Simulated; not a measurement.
# SiB3W: one candidate of a structure search, part 2 of 3

The task: take a trial cell of SiB3W to zero force and stress.

DFT PBE, scalar-relativistic, plane waves, PAW. The steps go on from the part before.

## 3. Coarse relaxation

The input, input.yaml:

```yaml
crystal:
  lattice:
    - [3.63017143, 0.0, 0.0]
    - [0.0, 3.63017143, 0.0]
    - [0.0, 0.0, 3.63017143]
  atoms:
    - { symbol: Si, position: [0.0, 0.0, 0.0] }
    - { symbol: B, position: [0.5, 0.0, 0.0] }
    - { symbol: B, position: [0.0, 0.5, 0.0] }
    - { symbol: B, position: [0.0, 0.0, 0.5] }
    - { symbol: W, position: [0.5, 0.5, 0.5] }
basis:
  ecutwfc: 420
kpoints:
  mp_grid: { grid: [6, 6, 6] }
hamiltonian:
  xc: pbe
scf:
  occupations: { method: gaussian, width: 0.1 }
  lower_state_search: "off"
output:
  forces: true
  stress: true
  eigenvalues: true
relax:
  adjacent_minimum: "off"
  f_tol: 0.04
  max_steps: 70
  cell: { stress_tol: 0.4 }
```

Started as:

```
> dft run input.yaml --threads 1 --pin off --max-ram 2560MiB --backend cpu --events-out ev --progress --plain --runs-dir out
```

The program printed:

```text
Warning: RAYON_NUM_THREADS=1 ignored (pool sized by the plan → 1); use --threads N
Engine: dft, aarch64-unknown-linux-gnu
Pseudopotentials: kind: paw
Pseudopotential: Si, paw, valence charge 4, recommended cutoff 420 eV (normal), Si.paw
Pseudopotential: B, paw, valence charge 3, recommended cutoff 420 eV (normal), B.paw
Pseudopotential: W, paw, valence charge 14, recommended cutoff 420 eV (normal), W.paw
Functional definition: PBE
  parameter kappa = 0.804
  parameter beta = 0.06672455060314922
  exchange = pbe_x(kappa = kappa, mu = beta*pi^2/3)
  correlation = pbe_c(beta = beta)
Crystal: 5 atoms, lattice volume = 47.839 Å³
Basis set: ecut = 420 eV, 925 PW (Γ), exchange–correlation on 50×50×50 points (8 copies of the dense FFT grid, shifted against one another)
Bands: 19, of which v1, the nominal top of the filled ones, is band 14 counted from 1 (13 counted from 0)
Symmetry: 48 space group operations
Space group: Pm-3m (ITA 221), of the structure as read, at distance tolerance 3.6e-5 Å
k-points: 20 of 216
Non-local potential: Si, projectors of the file, l = 0: 2, l = 1: 2, l = 2: 2
Non-local potential: B, projectors of the file, l = 0: 2, l = 1: 2, l = 2: 1
Non-local potential: W, projectors of the file, l = 0: 3, l = 1: 2, l = 2: 2, l = 3: 1
PAW form: soft (Blöchl's): semilocal exchange-correlation on the pseudo side does not see the compensation charge
PAW one-centre angular grid: Si, 110 points (default); XC on 64 Gauss nodes
PAW one-centre angular grid: B, 110 points (default); XC on 64 Gauss nodes
PAW one-centre angular grid: W, 590 points (default); XC on 64 Gauss nodes
Initial density: superposition of atomic densities (neutral atoms: chi_scale 0, normalization atom), corrected by the library's trained network
Initial wavefunctions: pseudopotential atomic-orbital guess
Functional: x = pbe(κ = 0.804, μ = 0.2195149727645171), c = pbe(β = 0.06672455060314922)
SCF iter   1: F=—  HF=-11478.504986 eV  |F-HF|=—  |Δ(HF+E_count)|=         —  Δρ=1.22e-2  dr2=1.46e-1  ethr=1.77e-3  ⟨swp⟩=5.9  Hψ=2021  notcnv=0
preconditioner: auto → Kerker (q_TF=auto, 2.480 Å⁻¹)  [metal: Δε(μ)=0.005 eV  Ē_g=7.616 eV  σ=0.100 eV  W_gap=0.03  n_scr=18 (ndim 8)  ℏωp=23.4 eV  f_vac=0.000  D(μ)=5.03/eV (n_scr^D=80)]
SCF iter   2: F=—  HF=-11478.492106 eV  |F-HF|=—  |Δ(HF+E_count)|=   1.29e-2  Δρ=6.67e-3  dr2=3.70e-2  ethr=5.40e-4  ⟨swp⟩=1.0  Hψ=540  notcnv=0
SCF iter   3: F=—  HF=-11478.486944 eV  |F-HF|=—  |Δ(HF+E_count)|=   5.16e-3  Δρ=1.13e-3  dr2=8.97e-4  ethr=1.37e-4  ⟨swp⟩=1.6  Hψ=387  notcnv=0  defer=2
SCF iter   4: F=—  HF=-11478.486813 eV  |F-HF|=—  |Δ(HF+E_count)|=   1.31e-4  Δρ=1.44e-4  dr2=5.03e-6  ethr=3.32e-6  ⟨swp⟩=2.0  Hψ=438  notcnv=0  defer=2
SCF iter   5: F=—  HF=-11478.487112 eV  |F-HF|=—  |Δ(HF+E_count)|=   2.99e-4  Δρ=2.00e-5  dr2=2.20e-7  ethr=1.86e-8  ⟨swp⟩=2.2  Hψ=566  notcnv=0  defer=2
SCF iter   6: F=-11478.487112 eV  HF=-11478.487112 eV  |F-HF|=4.33e-10  |Δ(HF+E_count)|=   4.27e-9  Δρ=4.01e-6  dr2=5.17e-9  ethr=3.70e-10  ⟨swp⟩=7.1  Hψ=1725  notcnv=0
SCF 1 converged in 6 iterations: F = -11478.487112 eV  dr2 = 5.17e-9
relax step   1: F+E_penalty+E_count = -11478.48711184 eV  Δ(F+E_penalty+E_count) = +0.000e0 eV  max|allowed force component| = 4.181e-29 eV/Å  Δτ_max = 0.0000 Å  P = +34.824 GPa  Ω = 47.839 Å³  (6 SCF iters, dr2 threshold 1.00e-7 eV, accepted)
Crystal: 5 atoms, lattice volume = 52.299 Å³
Basis set: ecut = 420 eV, 1021 PW (Γ), exchange–correlation on 50×50×50 points (8 copies of the dense FFT grid, shifted against one another)
Initial density: handed on by an earlier stage of this run
Initial wavefunctions: those handed on with the density
SCF iter   1: F=—  HF=-11479.268074 eV  |F-HF|=—  |Δ(HF+E_count)|=         —  Δρ=3.03e-2  dr2=1.23e0  ethr=3.10e-3  ⟨swp⟩=6.2  Hψ=1834  notcnv=0
preconditioner: auto → Kerker (q_TF=auto, 2.444 Å⁻¹)  [metal: Δε(μ)=0.018 eV  Ē_g=7.024 eV  σ=0.100 eV  W_gap=0.10  n_scr=18 (ndim 8)  ℏωp=22.4 eV  f_vac=0.000  D(μ)=6.57/eV (n_scr^D=92)]
SCF iter   2: F=—  HF=-11479.169814 eV  |F-HF|=—  |Δ(HF+E_count)|=   9.83e-2  Δρ=1.57e-2  dr2=3.44e-1  ethr=3.10e-3  ⟨swp⟩=1.0  Hψ=540  notcnv=0
SCF iter   3: F=—  HF=-11479.126877 eV  |F-HF|=—  |Δ(HF+E_count)|=   4.29e-2  Δρ=2.93e-3  dr2=1.18e-2  ethr=1.27e-3  ⟨swp⟩=1.4  Hψ=381  notcnv=0
SCF iter   4: F=—  HF=-11479.125267 eV  |F-HF|=—  |Δ(HF+E_count)|=   1.61e-3  Δρ=4.61e-4  dr2=5.75e-5  ethr=4.36e-5  ⟨swp⟩=1.9  Hψ=439  notcnv=0  defer=3
SCF iter   5: F=—  HF=-11479.125676 eV  |F-HF|=—  |Δ(HF+E_count)|=   4.09e-4  Δρ=7.65e-5  dr2=3.36e-6  ethr=2.13e-7  ⟨swp⟩=2.1  Hψ=528  notcnv=0  defer=8
SCF iter   6: F=-11479.125676 eV  HF=-11479.125676 eV  |F-HF|=9.21e-8  |Δ(HF+E_count)|=   2.86e-7  Δρ=1.33e-5  dr2=1.23e-7  ethr=1.85e-9  ⟨swp⟩=7.4  Hψ=1698  notcnv=0
SCF 2 converged in 6 iterations: F = -11479.125676 eV  dr2 = 1.23e-7
relax step   2: F+E_penalty+E_count = -11479.12567561 eV  Δ(F+E_penalty+E_count) = -6.386e-1 eV  max|allowed force component| = 3.293e-30 eV/Å  Δτ_max = 0.0000 Å  P = +12.975 GPa  Ω = 52.299 Å³  energy of the carried Pulay correction = -4.205e-3 eV  (6 SCF iters, dr2 threshold 5.00e-7 eV, accepted)
Crystal: 5 atoms, lattice volume = 55.360 Å³
Basis set: ecut = 420 eV, 1045 PW (Γ), exchange–correlation on 50×50×50 points (8 copies of the dense FFT grid, shifted against one another)
iter 1 solved again at ethr=1.51e-3 eV; its pass at ethr=3.10e-3 eV (dr2=4.09e-1 eV) is discarded
SCF iter   1: F=—  HF=-11479.319469 eV  |F-HF|=—  |Δ(HF+E_count)|=         —  Δρ=1.68e-2  dr2=4.10e-1  ethr=1.51e-3  ⟨swp⟩=1.1  Hψ=2360  notcnv=0
preconditioner: auto → Kerker (q_TF=auto, 2.421 Å⁻¹)  [metal: Δε(μ)=0.012 eV  Ē_g=6.714 eV  σ=0.100 eV  W_gap=0.06  n_scr=18 (ndim 8)  ℏωp=21.8 eV  f_vac=0.000  D(μ)=5.74/eV (n_scr^D=80)]
SCF iter   2: F=—  HF=-11479.283798 eV  |F-HF|=—  |Δ(HF+E_count)|=   3.57e-2  Δρ=8.69e-3  dr2=1.13e-1  ethr=1.51e-3  ⟨swp⟩=1.0  Hψ=380  notcnv=0
SCF iter   3: F=—  HF=-11479.269042 eV  |F-HF|=—  |Δ(HF+E_count)|=   1.48e-2  Δρ=1.18e-3  dr2=1.92e-3  ethr=4.20e-4  ⟨swp⟩=1.4  Hψ=390  notcnv=0
SCF iter   4: F=—  HF=-11479.268833 eV  |F-HF|=—  |Δ(HF+E_count)|=   2.09e-4  Δρ=2.45e-4  dr2=3.14e-5  ethr=7.11e-6  ⟨swp⟩=1.9  Hψ=457  notcnv=0
SCF iter   5: F=—  HF=-11479.269220 eV  |F-HF|=—  |Δ(HF+E_count)|=   3.87e-4  Δρ=5.40e-5  dr2=1.90e-6  ethr=1.16e-7  ⟨swp⟩=2.0  Hψ=498  notcnv=0
SCF iter   6: F=-11479.269220 eV  HF=-11479.269220 eV  |F-HF|=2.07e-8  |Δ(HF+E_count)|=   7.14e-8  Δρ=7.23e-6  dr2=3.50e-8  ethr=1.85e-9  ⟨swp⟩=5.6  Hψ=1584  notcnv=0
SCF 3 converged in 6 iterations: F = -11479.269220 eV  dr2 = 3.50e-8
relax step   3: F+E_penalty+E_count = -11479.26921990 eV  Δ(F+E_penalty+E_count) = -1.435e-1 eV  max|allowed force component| = 4.204e-30 eV/Å  Δτ_max = 0.0000 Å  P = +2.721 GPa  Ω = 55.360 Å³  energy of the carried Pulay correction = -6.882e-3 eV  (6 SCF iters, dr2 threshold 5.00e-7 eV, accepted)
Crystal: 5 atoms, lattice volume = 56.234 Å³
iter 1 solved again at ethr=9.92e-5 eV; its pass at ethr=3.10e-3 eV (dr2=2.68e-2 eV) is discarded
SCF iter   1: F=—  HF=-11479.279551 eV  |F-HF|=—  |Δ(HF+E_count)|=         —  Δρ=4.28e-3  dr2=2.75e-2  ethr=9.92e-5  ⟨swp⟩=1.0  Hψ=1920  notcnv=0
preconditioner: auto → Kerker (q_TF=auto, 2.414 Å⁻¹)  [metal: Δε(μ)=0.085 eV  Ē_g=6.693 eV  σ=0.100 eV  W_gap=0.39  n_scr=18 (ndim 8)  ℏωp=21.6 eV  f_vac=0.000  D(μ)=4.74/eV (n_scr^D=56)]
SCF iter   2: F=—  HF=-11479.276836 eV  |F-HF|=—  |Δ(HF+E_count)|=   2.72e-3  Δρ=2.10e-3  dr2=6.87e-3  ethr=9.92e-5  ⟨swp⟩=1.0  Hψ=380  notcnv=0
SCF iter   3: F=—  HF=-11479.275922 eV  |F-HF|=—  |Δ(HF+E_count)|=   9.14e-4  Δρ=2.10e-4  dr2=2.41e-5  ethr=2.54e-5  ⟨swp⟩=1.5  Hψ=397  notcnv=0
SCF iter   4: F=—  HF=-11479.276294 eV  |F-HF|=—  |Δ(HF+E_count)|=   3.73e-4  Δρ=3.92e-5  dr2=4.58e-7  ethr=1.85e-9  ⟨swp⟩=4.3  Hψ=2009  notcnv=0
iter 5 did not close the SCF: its close was put off for the readings that it lacked (scf_convergence_deferred on its scf_iter line)
SCF iter   5: F=-11479.276294 eV  HF=-11479.276294 eV  |F-HF|=4.41e-9  |Δ(HF+E_count)|=   8.42e-8  Δρ=6.49e-6  dr2=2.30e-8  ethr=1.70e-9  ⟨swp⟩=1.0  Hψ=380  notcnv=0
SCF iter   6: F=-11479.276294 eV  HF=-11479.276294 eV  |F-HF|=1.38e-10  |Δ(HF+E_count)|=   2.95e-9  Δρ=1.32e-6  dr2=8.17e-10  ethr=8.52e-11  ⟨swp⟩=1.3  Hψ=1116  notcnv=0
SCF 4 converged in 6 iterations: F = -11479.276294 eV  dr2 = 8.17e-10
relax step   4: F+E_penalty+E_count = -11479.27629420 eV  Δ(F+E_penalty+E_count) = -7.074e-3 eV  max|allowed force component| = 7.675e-30 eV/Å  Δτ_max = 0.0000 Å  P = +0.171 GPa  Ω = 56.234 Å³  energy of the carried Pulay correction = -7.618e-3 eV  (6 SCF iters, dr2 threshold 5.00e-7 eV, accepted)
Basis set: ecut = 420 eV, 1045 PW (Γ), exchange–correlation on 54×54×54 points (8 copies of the dense FFT grid, shifted against one another)
Initial wavefunctions: pseudopotential atomic-orbital guess (no wavefunctions were taken with the density)
iter 1 solved again at ethr=1.32e-6 eV; its pass at ethr=3.10e-3 eV (dr2=3.56e-4 eV) is discarded
SCF iter   1: F=—  HF=-11479.290506 eV  |F-HF|=—  |Δ(HF+E_count)|=         —  Δρ=4.46e-4  dr2=1.87e-5  ethr=1.32e-6  ⟨swp⟩=2.3  Hψ=2826  notcnv=0
preconditioner: auto → Kerker (q_TF=auto, 2.414 Å⁻¹)  [metal: Δε(μ)=0.009 eV  Ē_g=6.693 eV  σ=0.100 eV  W_gap=0.05  n_scr=18 (ndim 8)  ℏωp=21.6 eV  f_vac=0.000  D(μ)=4.90/eV (n_scr^D=56)]
SCF iter   2: F=—  HF=-11479.290560 eV  |F-HF|=—  |Δ(HF+E_count)|=   5.46e-5  Δρ=2.37e-4  dr2=4.24e-6  ethr=6.94e-8  ⟨swp⟩=2.0  Hψ=555  notcnv=0
SCF iter   3: F=—  HF=-11479.290591 eV  |F-HF|=—  |Δ(HF+E_count)|=   3.11e-5  Δρ=1.96e-5  dr2=7.35e-8  ethr=1.57e-8  ⟨swp⟩=2.0  Hψ=560  notcnv=0
SCF iter   4: F=—  HF=-11479.290591 eV  |F-HF|=—  |Δ(HF+E_count)|=   1.22e-7  Δρ=1.69e-6  dr2=1.31e-9  ethr=2.72e-10  ⟨swp⟩=2.6  Hψ=597  notcnv=0
iter 5 did not close the SCF: its close was put off for the readings that it lacked (scf_convergence_deferred on its scf_iter line)
SCF iter   5: F=-11479.290591 eV  HF=-11479.290591 eV  |F-HF|=2.55e-11  |Δ(HF+E_count)|=  1.20e-10  Δρ=4.35e-7  dr2=8.53e-11  ethr=4.85e-12  ⟨swp⟩=2.3  Hψ=576  notcnv=0
SCF iter   6: F=-11479.290591 eV  HF=-11479.290591 eV  |F-HF|=3.64e-12  |Δ(HF+E_count)|=  5.46e-12  Δρ=4.79e-8  dr2=1.40e-12  ethr=1.00e-12  ⟨swp⟩=2.0  Hψ=1050  notcnv=0
SCF 5 converged in 6 iterations: F = -11479.290591 eV  dr2 = 1.40e-12
relax step   5: F+E_penalty+E_count = -11479.29059106 eV  Δ(F+E_penalty+E_count) = -1.430e-2 eV  max|allowed force component| = 5.833e-30 eV/Å  Δτ_max = 0.0000 Å  P = +0.436 GPa  Ω = 56.234 Å³  stress off target by 4.36e-1 GPa  SCF on the basis re-selected at this cell (its energy is not comparable with the rows above)  (6 SCF iters)
basis re-selected at this cell: Δ(F+E_penalty+E_count) = -1.430e-2 eV, ΔP = +0.266 GPa vs the last step (what re-selecting the basis moved, of the pressure what is left beyond the Pulay correction that the steps carried, after the strain that the cell walked since its last selection, with what the two solves' SCF thresholds leave and, on support functions, any second-order correction that the steps lacked; it is no measure of the basis error at this ecutwfc). The dense FFT grid was sized anew with the basis: this SCF ran on 27×27×27 points, the steps before it on 25×25×25, so part of this shift can come from that change (see relax.cell in the input reference). This SCF's stress stands 4.36e-1 GPa from its target on what of the cell is left free (relax.cell.stress_tol is 4.00e-1 GPa) and its largest allowed force component is 5.83e-30 eV/Å (relax.f_tol is 4.00e-2 eV/Å): not within both, so this SCF does not close the relaxation
Crystal: 5 atoms, lattice volume = 56.386 Å³
Basis set: ecut = 420 eV, 1141 PW (Γ), exchange–correlation on 54×54×54 points (8 copies of the dense FFT grid, shifted against one another)
iter 1 solved again at ethr=2.97e-6 eV; its pass at ethr=3.10e-3 eV (dr2=8.03e-4 eV) is discarded
SCF iter   1: F=—  HF=-11479.290806 eV  |F-HF|=—  |Δ(HF+E_count)|=         —  Δρ=7.33e-4  dr2=8.12e-4  ethr=2.97e-6  ⟨swp⟩=1.0  Hψ=1816  notcnv=0
preconditioner: auto → Kerker (q_TF=auto, 2.413 Å⁻¹)  [metal: Δε(μ)=0.008 eV  Ē_g=6.676 eV  σ=0.100 eV  W_gap=0.04  n_scr=18 (ndim 8)  ℏωp=21.6 eV  f_vac=0.000  D(μ)=4.84/eV (n_scr^D=56)]
SCF iter   2: F=—  HF=-11479.290725 eV  |F-HF|=—  |Δ(HF+E_count)|=   8.09e-5  Δρ=3.58e-4  dr2=2.02e-4  ethr=2.97e-6  ⟨swp⟩=1.0  Hψ=380  notcnv=0
SCF iter   3: F=—  HF=-11479.290675 eV  |F-HF|=—  |Δ(HF+E_count)|=   5.03e-5  Δρ=3.67e-5  dr2=5.54e-7  ethr=7.47e-7  ⟨swp⟩=1.5  Hψ=398  notcnv=0
iter 4 did not close the SCF: its close was put off for the readings that it lacked (scf_convergence_deferred on its scf_iter line)
SCF iter   4: F=-11479.290675 eV  HF=-11479.290675 eV  |F-HF|=6.22e-9  |Δ(HF+E_count)|=   1.46e-7  Δρ=6.71e-6  dr2=2.13e-8  ethr=2.05e-9  ⟨swp⟩=2.6  Hψ=632  notcnv=0
iter 5 did not close the SCF: its close was put off for the readings that it lacked (scf_convergence_deferred on its scf_iter line)
SCF iter   5: F=-11479.290675 eV  HF=-11479.290675 eV  |F-HF|=4.55e-10  |Δ(HF+E_count)|=   1.23e-9  Δρ=1.32e-6  dr2=1.09e-9  ethr=7.89e-11  ⟨swp⟩=2.0  Hψ=561  notcnv=0
SCF iter   6: F=-11479.290675 eV  HF=-11479.290675 eV  |F-HF|=0.00e0  |Δ(HF+E_count)|=  3.27e-11  Δρ=2.56e-7  dr2=3.30e-11  ethr=4.04e-12  ⟨swp⟩=1.1  Hψ=1090  notcnv=0
SCF 6 converged in 6 iterations: F = -11479.290675 eV  dr2 = 3.30e-11
relax step   6: F+E_penalty+E_count = -11479.29067475 eV  Δ(F+E_penalty+E_count) = -8.369e-5 eV  max|allowed force component| = 9.215e-30 eV/Å  Δτ_max = 0.0000 Å  P = +0.014 GPa  Ω = 56.386 Å³  energy of the carried Pulay correction = -1.295e-4 eV  (6 SCF iters, dr2 threshold 4.76e-7 eV, accepted)
iter 1 solved again at ethr=1.70e-6 eV; its pass at ethr=3.10e-3 eV (dr2=4.59e-4 eV) is discarded
SCF iter   1: F=—  HF=-11479.290859 eV  |F-HF|=—  |Δ(HF+E_count)|=         —  Δρ=4.98e-5  dr2=4.97e-8  ethr=1.70e-6  ⟨swp⟩=2.3  Hψ=2814  notcnv=0
eigensolver tolerance schedule: the retry pair's looser diagonalisation over-reported the residual by 9236.85 of it (diagonalisation noise at an unbounded share of the residual, at the tolerance the schedule requests for it); recorded, not acted on — ethr = c·dr2/N_el stays at c = 1.0e-1
preconditioner: auto → Kerker (q_TF=auto, 2.413 Å⁻¹)  [metal: Δε(μ)=0.009 eV  Ē_g=6.678 eV  σ=0.100 eV  W_gap=0.05  n_scr=18 (ndim 8)  ℏωp=21.6 eV  f_vac=0.000  D(μ)=4.88/eV (n_scr^D=56)]
SCF iter   2: F=—  HF=-11479.290833 eV  |F-HF|=—  |Δ(HF+E_count)|=   2.61e-5  Δρ=2.52e-5  dr2=1.56e-8  ethr=1.84e-10  ⟨swp⟩=3.0  Hψ=744  notcnv=0
iter 3 did not close the SCF: its close was put off for the readings that it lacked (scf_convergence_deferred on its scf_iter line)
SCF iter   3: F=-11479.290834 eV  HF=-11479.290834 eV  |F-HF|=1.63e-7  |Δ(HF+E_count)|=   7.85e-7  Δρ=1.05e-5  dr2=2.86e-9  ethr=5.78e-11  ⟨swp⟩=1.0  Hψ=380  notcnv=0
iter 4 did not close the SCF: its close was put off for the readings that it lacked (scf_convergence_deferred on its scf_iter line)
SCF iter   4: F=-11479.290834 eV  HF=-11479.290834 eV  |F-HF|=1.64e-11  |Δ(HF+E_count)|=   1.64e-7  Δρ=2.15e-7  dr2=3.78e-11  ethr=1.06e-11  ⟨swp⟩=1.9  Hψ=526  notcnv=0
iter 5 did not close the SCF: its close was put off for the readings that it lacked (scf_convergence_deferred on its scf_iter line)
SCF iter   5: F=-11479.290834 eV  HF=-11479.290834 eV  |F-HF|=5.46e-12  |Δ(HF+E_count)|=    0.00e0  Δρ=9.53e-8  dr2=8.79e-12  ethr=1.00e-12  ⟨swp⟩=1.0  Hψ=380  notcnv=0
iter 6 did not close the SCF: its close was put off for the readings that it lacked (scf_convergence_deferred on its scf_iter line)
SCF iter   6: F=-11479.290834 eV  HF=-11479.290834 eV  |F-HF|=3.64e-12  |Δ(HF+E_count)|=  1.82e-12  Δρ=4.25e-8  dr2=1.45e-12  ethr=1.00e-12  ⟨swp⟩=1.0  Hψ=380  notcnv=0
SCF iter   7: F=-11479.290834 eV  HF=-11479.290834 eV  |F-HF|=1.82e-12  |Δ(HF+E_count)|=  1.82e-12  Δρ=1.61e-8  dr2=2.02e-13  ethr=1.00e-12  ⟨swp⟩=1.2  Hψ=908  notcnv=0
SCF 7 converged in 7 iterations: F = -11479.290834 eV  dr2 = 2.02e-13
relax step   7: F+E_penalty+E_count = -11479.29083418 eV  Δ(F+E_penalty+E_count) = -1.594e-4 eV  max|allowed force component| = 3.361e-30 eV/Å  Δτ_max = 0.0000 Å  P = +0.014 GPa  Ω = 56.386 Å³  stress off target by 1.42e-2 GPa  SCF on the basis re-selected at this cell (its energy is not comparable with the rows above)  (7 SCF iters)
basis re-selected at this cell: Δ(F+E_penalty+E_count) = -1.594e-4 eV, ΔP = +0.000 GPa vs the last step (what re-selecting the basis moved, of the pressure what is left beyond the Pulay correction that the steps carried, after the strain that the cell walked since its last selection, with what the two solves' SCF thresholds leave and, on support functions, any second-order correction that the steps lacked; it is no measure of the basis error at this ecutwfc). This SCF's stress stands 1.42e-2 GPa from its target on what of the cell is left free (relax.cell.stress_tol is 4.00e-1 GPa) and its largest allowed force component is 3.36e-30 eV/Å (relax.f_tol is 4.00e-2 eV/Å): within both
SCF converged after 7 iterations
Free energy (F): -11479.290834 eV
Harris-Foulkes:  -11479.290834 eV  (|F-HF|=1.82e-12)
Internal energy: -11479.266440 eV  (E = F + TS)
E sigma→0 (E₀):  -11479.278637 eV
Entropy (-TS):   -0.024394 eV (-4.879 meV/atom)
Fermi energy:    12.788140 eV
--- Per-component energies (eV) ---
  E_band       = -136.082021
  E_kinetic    = 624.753892
  E_local      = -1016.968277  (includes V_loc(G=0)·N_el)
  E_nonlocal   = 69.665240
  E_hartree    = 358.267671
  E_xc         = -414.183277
  E_vxc        = -394.304063  (∫ρ·V_xc dr)
  E_paw        = -9311.299797  (= ΣΔE_a)
  E_vpaw       = -135.764103  (= ΣTr[D̂ρ^β])
  E_aug_tail   = -0.000059  (compensation charges beyond the density's cutoff)
  E_ewald      = -1789.501833
  E_smearing   = -0.024394  (= −TS)
  E_closure    = -0.000000  (closes the sum)
  Σ components = -11479.290834   (vs F -11479.290834, Δ=0.00e0)
--- Forces (eV/Å), atoms counted from 1 ---
  atom   1  Si    -0.00000000     0.00000000    -0.00000000
  atom   2  B      0.00000000     0.00000000     0.00000000
  atom   3  B     -0.00000000    -0.00000000    -0.00000000
  atom   4  B     -0.00000000    -0.00000000    -0.00000000
  atom   5  W      0.00000000    -0.00000000     0.00000000
  max |Σ_I F_I| component: 4.23e-30 eV/Å
--- Stress (GPa, compression-positive) ---
        0.014245       0.000000      -0.000000
        0.000000       0.014245      -0.000000
        0.000000      -0.000000       0.014245
  P = ⅓ Tr σ = 0.0142 GPa (0.142 kbar)
--- Band table (eV; the first three rows and the last of 20) ---
  k-point 0: bands = ["-62.1390", "-26.2835", "-26.2835", "-26.2835", "-1.3011", "6.8014", "6.8014", "6.8014", "7.2616", "7.2616", "11.7173", "12.2248", "12.2248", "12.2248", "13.7490", "13.7490", "14.8157", "14.8157", "14.8157"]
  k-point 1: bands = ["-62.1389", "-26.2898", "-26.2829", "-26.2829", "-1.0697", "5.0874", "6.8357", "6.8357", "7.4746", "8.5955", "11.8775", "11.8775", "12.2799", "12.2862", "12.6125", "13.9596", "14.6888", "14.6888", "15.2182"]
  k-point 2: bands = ["-62.1387", "-26.3024", "-26.2817", "-26.2817", "-0.4474", "3.2914", "6.8943", "6.8943", "8.1082", "9.9659", "10.5763", "11.6777", "11.6777", "12.4155", "13.3519", "13.3519", "13.3770", "13.6785", "16.2366"]
  k-point 19: bands = ["-62.1377", "-26.3035", "-26.3035", "-26.3035", "2.0343", "4.1201", "4.1201", "4.1201", "8.2919", "8.2919", "8.2919", "13.3292", "13.3849", "13.3849", "14.2202", "14.2202", "14.2202", "14.6460", "14.6460"]
--- Relaxed structure (5 steps of the walk, 5 accepted, 2 SCFs on fresh bases) ---
  F+E_penalty+E_count = -11479.29083418 eV   max|allowed force component| = 3.361e-30 eV/Å   (the final SCF, on the basis selected at the relaxed cell)
  cell:  # Å, volume = 56.3859 Å³
    - [3.834629472455891, 4.49383653690355e-34, -1.0271626370065259e-33]
    - [-2.8888949165808538e-33, 3.834629472455891, -1.283953296258157e-34]
    - [-1.5407439555097887e-33, -1.283953296258157e-34, 3.834629472455891]
  atoms:
    - { symbol: Si, position: [-1.5473912952115254e-36, 6.217197168437966e-37, 3.3158384898825118e-37] }
    - { symbol: B, position: [0.5, 3.453998426862115e-37, 3.3158384898421033e-37] }
    - { symbol: B, position: [-1.5473912952371115e-36, 0.5, -8.289596225353365e-38] }
    - { symbol: B, position: [-1.547391295212693e-36, 2.07239905609957e-37, 0.5] }
    - { symbol: W, position: [0.5, 0.5, 0.5] }
```

It took 8.8 s on 1 thread of Arm Neoverse V2, shared host; peak memory 0.33 GiB.

The steps of the relaxation:

```csv
step,energy from step 1 (eV/cell),largest force component (eV/Å),pressure (GPa),volume (Å³)
1,0.0000,0.0000,34.82,47.84
2,-0.6386,0.0000,12.98,52.30
3,-0.7821,0.0000,2.72,55.36
4,-0.7892,0.0000,0.17,56.23
5,-0.8035,0.0000,0.44,56.23
6,-0.8036,0.0000,0.01,56.39
7,-0.8037,0.0000,0.01,56.39
```

Step 1 is the start. Steps 5, 7 each repeat the geometry before them on a plane-wave basis chosen anew, so the energy can jump there without any move.

|  | before | after | change |
| --- | --- | --- | --- |
| a (Å) | 3.630 | 3.835 | +5.6 % |
| b (Å) | 3.630 | 3.835 | +5.6 % |
| c (Å) | 3.630 | 3.835 | +5.6 % |
| volume (Å³/atom) | 9.57 | 11.28 | +17.9 % |
| shortest distance (Å) | 1.815 | 1.917 | +5.6 % |
| space group (0.01 Å) | Pm-3m | Pm-3m | same |

The run keeps the 48 symmetry operations of the start, so it could not have lowered the symmetry.

(Part 2 of 3 ends here.)
